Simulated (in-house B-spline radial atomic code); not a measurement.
# Rn⁴⁶⁺: excited configurations

How much energy does it take to promote electrons of Rn⁴⁶⁺ to other shells? Each configuration is solved by itself and compared with the reference.

Method: Dirac-Hartree-Fock, average of configuration, Fermi nucleus, basis-set limit. Code: in-house B-spline radial atomic code version 1.

## (1) The atom as given

| Item | Value |
| --- | --- |
| element | radon (Z = 86) |
| charge | +46 |
| electrons | 40 |
| configuration | [Kr] 4d4 |
| Hamiltonian | Dirac-Coulomb |
| nucleus | Fermi, rms radius 5.691 fm |

The outer shells:

[Kr] 4d4
```
[Kr] core
4d [↑ ][↑ ][↑ ][↑ ][  ]
```

The boxes only draw the lowest term's filling; these runs average over all states of the configuration.

Input settings:

```ini
Z = 86
electrons = 40.0
configuration = [Kr] 4d4
hamiltonian = dirac
method = hf
spin_polarised = False
nucleus = fermi
rms_radius = 5.6915
mass_number = 222
atomic_mass = 222.017576017
speed_of_light = 137.035999084
```

From the earlier run of the reference: total energy -22163.501308 hartree. Levels, eight at most:

```tsv
orbital	occupation	energy (eV)	<r> (bohr)
3p3/2	4	-5752.49	0.1674
3d3/2	4	-5247.72	0.1451
3d5/2	6	-5112.98	0.1500
4s1/2	2	-3038.49	0.3278
4p1/2	2	-2889.91	0.3240
4p3/2	4	-2685.57	0.3480
4d3/2	1.6	-2470.34	0.3359
4d5/2	2.4	-2428.43	0.3428
```

## (2) Configuration [Ar] 3d9 4s2 4p6 4d4 7s1

Changes to the settings of step 1:

```diff
@@ -2,3 +2,3 @@
 electrons = 40.0
-configuration = [Kr] 4d4
+configuration = [Ar] 3d9 4s2 4p6 4d4 7s1
 hamiltonian = dirac
```

Results of the run (chosen fields of its result record, rounded):

```text
{
  "status": "converged",
  "iterations": 8,
  "energy [hartree]": {"total": -22002.6742382, "kinetic": 26346.447793, "nuclear": -52569.1244599, "coulomb": 4531.59563351, "exact_exchange": -311.593204878},
  "breit [hartree]": {"gaunt": 31.87227, "retardation": -3.322558, "frequency_dependence": -0.7228271},
  "qed [hartree]": {"self_energy": 25.52826, "uehling": -5.767661, "wichmann_kroll": 0.2829044},
  "recoil [hartree]": 0.03356329,
  "total_with_corrections [hartree]": -21954.7702886,
  "orbitals [hartree, bohr; first row names the columns]": [
    ["name", "occ", "eps", "<r>"],
    ["1s1/2", 2.0, -3729.3054, 0.015044],
    ["2s1/2", 2.0, -756.79895, 0.062435],
    ["2p1/2", 2.0, -730.43527, 0.051043],
    ["2p3/2", 4.0, -629.08374, 0.060388],
    ["3s1/2", 2.0, -250.84666, 0.15998],
    ["3p1/2", 2.0, -239.20519, 0.15078],
    ["3p3/2", 4.0, -215.19991, 0.16663],
    ["3d3/2", 3.6, -197.19873, 0.14418],
    ["3d5/2", 5.4, -192.18223, 0.14894],
    ["4s1/2", 2.0, -113.89185, 0.32512],
    ["4p1/2", 2.0, -108.45999, 0.32102],
    ["4p3/2", 4.0, -100.78464, 0.34474],
    ["4d3/2", 1.6, -92.970774, 0.332],
    ["4d5/2", 2.4, -91.386133, 0.33874],
    ["7s1/2", 1.0, -28.732605, 1.2304]
  ],
  "sum_r [bohr^k]": {"-1": 611.3558, "1": 8.355823, "2": 3.714582},
  "energy_minus_base [hartree]": 160.827069,
  "energy_minus_base_with_corrections [hartree]": 160.649089
}
```

It took 0.51 s on 1 thread, shared host.

energy_minus_base is the energy less that of the reference run.

Radial density 4πr²n(r) and radial functions P(r) = rR(r):

```tsv
r (bohr)	4πr²n	3d5/2	4d5/2	7s1/2
0.00153	28.62	0.0002	0.0001	0.1226
0.00232	47.85	0.0005	0.0003	0.1556
0.00352	74.55	0.0016	0.0011	0.1877
0.00535	104.7	0.0053	0.0035	0.2075
0.00813	126.3	0.0168	0.0109	0.1940
0.0124	126.2	0.0517	0.0335	0.1171
0.0188	114.4	0.1472	0.0952	-0.0394
0.0285	130.2	0.3851	0.2467	-0.2348
0.0433	162.0	0.8920	0.5587	-0.3076
0.0658	136.1	1.7177	1.0145	-0.0460
0.0999	129.3	2.5284	1.2494	0.3855
0.152	128.3	2.5287	0.5096	0.1918
0.231	57.09	1.4409	-1.1970	-0.5350
0.350	50.47	0.3667	-1.9512	0.1396
0.532	8.867	0.0282	-0.9066	0.4251
0.809	0.7615	0.0004	-0.1035	-0.8238
1.23	1.228	0.0000	-0.0016	1.1082
1.87	0.1915	0.0000	0.0000	0.4375
2.83	4.990e-05	0.0000	0.0000	0.0071
4.31	1.200e-09	0.0000	0.0000	0.0000
```

Clear maxima of the radial density (full grid of the record): 0.010, 0.043, 0.12, 1.2 bohr.

X-ray form factor of the spherical density:

```tsv
sinθ/λ (1/Å)	f (electrons)
0	40.000
0.1	39.733
0.2	38.999
0.3	37.962
0.4	36.778
0.6	34.201
0.8	31.229
1	27.974
1.4	22.151
1.8	17.895
2.5	13.440
4	7.648
6	4.748
```

## (3) Configuration [Ar] 3d10 4s2 4p5 4d5

Changes to the settings of step 2:

```diff
@@ -2,3 +2,3 @@
 electrons = 40.0
-configuration = [Ar] 3d9 4s2 4p6 4d4 7s1
+configuration = [Ar] 3d10 4s2 4p5 4d5
 hamiltonian = dirac
```

Result record:

```text
{
  "status": "converged",
  "iterations": 8,
  "energy [hartree]": {"total": -22152.0751967, "kinetic": 26481.55773, "nuclear": -53004.5023242, "coulomb": 4690.73031651, "exact_exchange": -319.860919003},
  "breit [hartree]": {"gaunt": 32.02102, "retardation": -3.339712, "frequency_dependence": -0.7166036},
  "qed [hartree]": {"self_energy": 25.48255, "uehling": -5.759516, "wichmann_kroll": 0.2824944},
  "recoil [hartree]": 0.03353299,
  "total_with_corrections [hartree]": -22104.0714362,
  "orbitals [hartree, bohr; first row names the columns]": [
    ["name", "occ", "eps", "<r>"],
    ["1s1/2", 2.0, -3723.9643, 0.015043],
    ["2s1/2", 2.0, -751.32421, 0.062463],
    ["2p1/2", 2.0, -724.93421, 0.051069],
    ["2p3/2", 4.0, -623.62727, 0.060435],
    ["3s1/2", 2.0, -246.86484, 0.16059],
    ["3p1/2", 2.0, -235.13195, 0.15157],
    ["3p3/2", 4.0, -211.35848, 0.16764],
    ["3d3/2", 4.0, -192.84101, 0.14514],
    ["3d5/2", 6.0, -187.89056, 0.14997],
    ["4s1/2", 2.0, -111.50242, 0.32784],
    ["4p1/2", 1.6667, -106.24961, 0.32383],
    ["4p3/2", 3.3333, -98.750906, 0.34781],
    ["4d3/2", 2.0, -90.694602, 0.33602],
    ["4d5/2", 3.0, -89.15661, 0.34282]
  ],
  "sum_r [bohr^k]": {"-1": 616.4182, "1": 7.329474, "2": 2.091425},
  "energy_minus_base [hartree]": 11.4261108,
  "energy_minus_base_with_corrections [hartree]": 11.3479412
}
```

Wall time 0.39 s (1 thread, shared host).

## (4) Run with [Kr] 4d3 6f1

Changes to the settings of step 3:

```diff
@@ -2,3 +2,3 @@
 electrons = 40.0
-configuration = [Ar] 3d10 4s2 4p5 4d5
+configuration = [Kr] 4d3 6f1
 hamiltonian = dirac
```

Result record:

```text
{
  "status": "converged",
  "iterations": 8,
  "energy [hartree]": {"total": -22106.9505279, "kinetic": 26445.2929489, "nuclear": -52858.3102014, "coulomb": 4625.16155122, "exact_exchange": -319.094826617},
  "breit [hartree]": {"gaunt": 32.03617, "retardation": -3.339546, "frequency_dependence": -0.7225492},
  "qed [hartree]": {"self_energy": 25.50121, "uehling": -5.761757, "wichmann_kroll": 0.2826225},
  "recoil [hartree]": 0.03356038,
  "total_with_corrections [hartree]": -22058.9208146,
  "orbitals [hartree, bohr; first row names the columns]": [
    ["name", "occ", "eps", "<r>"],
    ["1s1/2", 2.0, -3725.8038, 0.015044],
    ["2s1/2", 2.0, -753.34631, 0.062458],
    ["2p1/2", 2.0, -726.95677, 0.051062],
    ["2p3/2", 4.0, -625.65112, 0.060422],
    ["3s1/2", 2.0, -248.61223, 0.16046],
    ["3p1/2", 2.0, -236.9219, 0.15128],
    ["3p3/2", 4.0, -213.09789, 0.16724],
    ["3d3/2", 4.0, -194.60021, 0.14498],
    ["3d5/2", 6.0, -189.63486, 0.14979],
    ["4s1/2", 2.0, -112.87364, 0.32678],
    ["4p1/2", 2.0, -107.39342, 0.32287],
    ["4p3/2", 4.0, -99.823084, 0.34673],
    ["4d3/2", 1.2, -92.03392, 0.33429],
    ["4d5/2", 1.8, -90.477849, 0.34104],
    ["6f5/2", 0.42857, -33.331603, 0.92968],
    ["6f7/2", 0.57143, -33.221212, 0.93344]
  ],
  "sum_r [bohr^k]": {"-1": 614.7183, "1": 7.903033, "2": 2.930793},
  "energy_minus_base [hartree]": 56.5507796,
  "energy_minus_base_with_corrections [hartree]": 56.4985628
}
```

Wall time 0.7 s (1 thread, shared host).

## (5) Configuration [Kr] 4d3 8d1

Changes to the settings of step 4:

```diff
@@ -2,3 +2,3 @@
 electrons = 40.0
-configuration = [Kr] 4d3 6f1
+configuration = [Kr] 4d3 8d1
 hamiltonian = dirac
```

Result record:

```text
{
  "status": "converged",
  "iterations": 8,
  "energy [hartree]": {"total": -22092.9256373, "kinetic": 26431.5364952, "nuclear": -52807.4774623, "coulomb": 4601.95955464, "exact_exchange": -318.944224795},
  "breit [hartree]": {"gaunt": 32.03784, "retardation": -3.339344, "frequency_dependence": -0.7226674},
  "qed [hartree]": {"self_energy": 25.50196, "uehling": -5.76184, "wichmann_kroll": 0.2826266},
  "recoil [hartree]": 0.03353817,
  "total_with_corrections [hartree]": -22044.8935198,
  "orbitals [hartree, bohr; first row names the columns]": [
    ["name", "occ", "eps", "<r>"],
    ["1s1/2", 2.0, -3726.3977, 0.015044],
    ["2s1/2", 2.0, -753.95931, 0.062459],
    ["2p1/2", 2.0, -727.56518, 0.051063],
    ["2p3/2", 4.0, -626.26351, 0.060423],
    ["3s1/2", 2.0, -249.22532, 0.16044],
    ["3p1/2", 2.0, -237.53585, 0.15127],
    ["3p3/2", 4.0, -213.70691, 0.16722],
    ["3d3/2", 4.0, -195.21407, 0.14496],
    ["3d5/2", 6.0, -190.24799, 0.14977],
    ["4s1/2", 2.0, -113.41892, 0.32663],
    ["4p1/2", 2.0, -107.93982, 0.32269],
    ["4p3/2", 4.0, -100.35904, 0.34653],
    ["4d3/2", 1.2, -92.575797, 0.33402],
    ["4d5/2", 1.8, -91.017048, 0.34076],
    ["8d3/2", 0.4, -19.327244, 1.7636],
    ["8d5/2", 0.6, -19.185851, 1.7771]
  ],
  "sum_r [bohr^k]": {"-1": 614.1272, "1": 8.740276, "2": 5.459155},
  "energy_minus_base [hartree]": 70.5756702,
  "energy_minus_base_with_corrections [hartree]": 70.5258576
}
```

It took 0.83 s on 1 thread, shared host.

## (6) Run with [Ar] 3d9 4s2 4p6 4d4 6f1

Changes to the settings of step 5:

```diff
@@ -2,3 +2,3 @@
 electrons = 40.0
-configuration = [Kr] 4d3 8d1
+configuration = [Ar] 3d9 4s2 4p6 4d4 6f1
 hamiltonian = dirac
```

Result record:

```text
{
  "status": "converged",
  "iterations": 8,
  "energy [hartree]": {"total": -22007.3277811, "kinetic": 26347.6018536, "nuclear": -52587.430616, "coulomb": 4544.14018465, "exact_exchange": -311.639203453},
  "breit [hartree]": {"gaunt": 31.86052, "retardation": -3.321732, "frequency_dependence": -0.7229677},
  "qed [hartree]": {"self_energy": 25.51273, "uehling": -5.764245, "wichmann_kroll": 0.2827445},
  "recoil [hartree]": 0.03355615,
  "total_with_corrections [hartree]": -21959.4471716,
  "orbitals [hartree, bohr; first row names the columns]": [
    ["name", "occ", "eps", "<r>"],
    ["1s1/2", 2.0, -3729.0248, 0.015044],
    ["2s1/2", 2.0, -756.46227, 0.062434],
    ["2p1/2", 2.0, -730.11384, 0.051041],
    ["2p3/2", 4.0, -628.75448, 0.060387],
    ["3s1/2", 2.0, -250.49687, 0.16],
    ["3p1/2", 2.0, -238.8617, 0.15079],
    ["3p3/2", 4.0, -214.86003, 0.16664],
    ["3d3/2", 3.6, -196.85695, 0.14419],
    ["3d5/2", 5.4, -191.84074, 0.14896],
    ["4s1/2", 2.0, -113.59111, 0.32527],
    ["4p1/2", 2.0, -108.16564, 0.32115],
    ["4p3/2", 4.0, -100.49828, 0.3449],
    ["4d3/2", 1.6, -92.682328, 0.33218],
    ["4d5/2", 2.4, -91.099608, 0.33894],
    ["6f5/2", 0.42857, -33.451625, 0.92619],
    ["6f7/2", 0.57143, -33.339031, 0.92998]
  ],
  "sum_r [bohr^k]": {"-1": 611.5686, "1": 8.055926, "2": 3.00761},
  "energy_minus_base [hartree]": 156.173526,
  "energy_minus_base_with_corrections [hartree]": 155.972206
}
```

Wall time 0.71 s (1 thread, shared host).

## (7) All configurations in order

| net move | configuration | energy above the reference (eV) | with Breit, QED, recoil (eV) | largest <r> (bohr) |
| --- | --- | --- | --- | --- |
| 4p → 4d | [Ar] 3d10 4s2 4p5 4d5 | 310.92 | 308.79 | 0.348 |
| 4d → 6f | [Kr] 4d3 6f1 | 1538.83 | 1537.40 | 0.933 |
| 4d → 8d | [Kr] 4d3 8d1 | 1920.46 | 1919.11 | 1.78 |
| 3d → 6f | [Ar] 3d9 4s2 4p6 4d4 6f1 | 4249.70 | 4244.22 | 0.930 |
| 3d → 7s | [Ar] 3d9 4s2 4p6 4d4 7s1 | 4376.33 | 4371.48 | 1.23 |

Quantum defects of the promoted electron, δ = n − ζ/√(−2ε) with ζ = 47 and ε its orbital energy in hartree:

| promotion | δ |
| --- | --- |
| 4d → 6f | 0.238 |
| 4d → 8d | 0.424 |
| 3d → 6f | 0.248 |
| 3d → 7s | 0.800 |

What this shows: The lowest of them is 4p → 4d at 310.92 eV and the highest 3d → 7s at 4376.33 eV. 2 of them lie above the ionisation threshold that Koopmans' theorem gives (2428.43 eV), where such states can decay by emitting an electron. Two partly filled shells share a symmetry and can mix in the average, which may lower the energy, for: 4d → 8d; 3d → 6f; 3d → 7s. These are averages over configurations, without correlation, not spectroscopic levels.
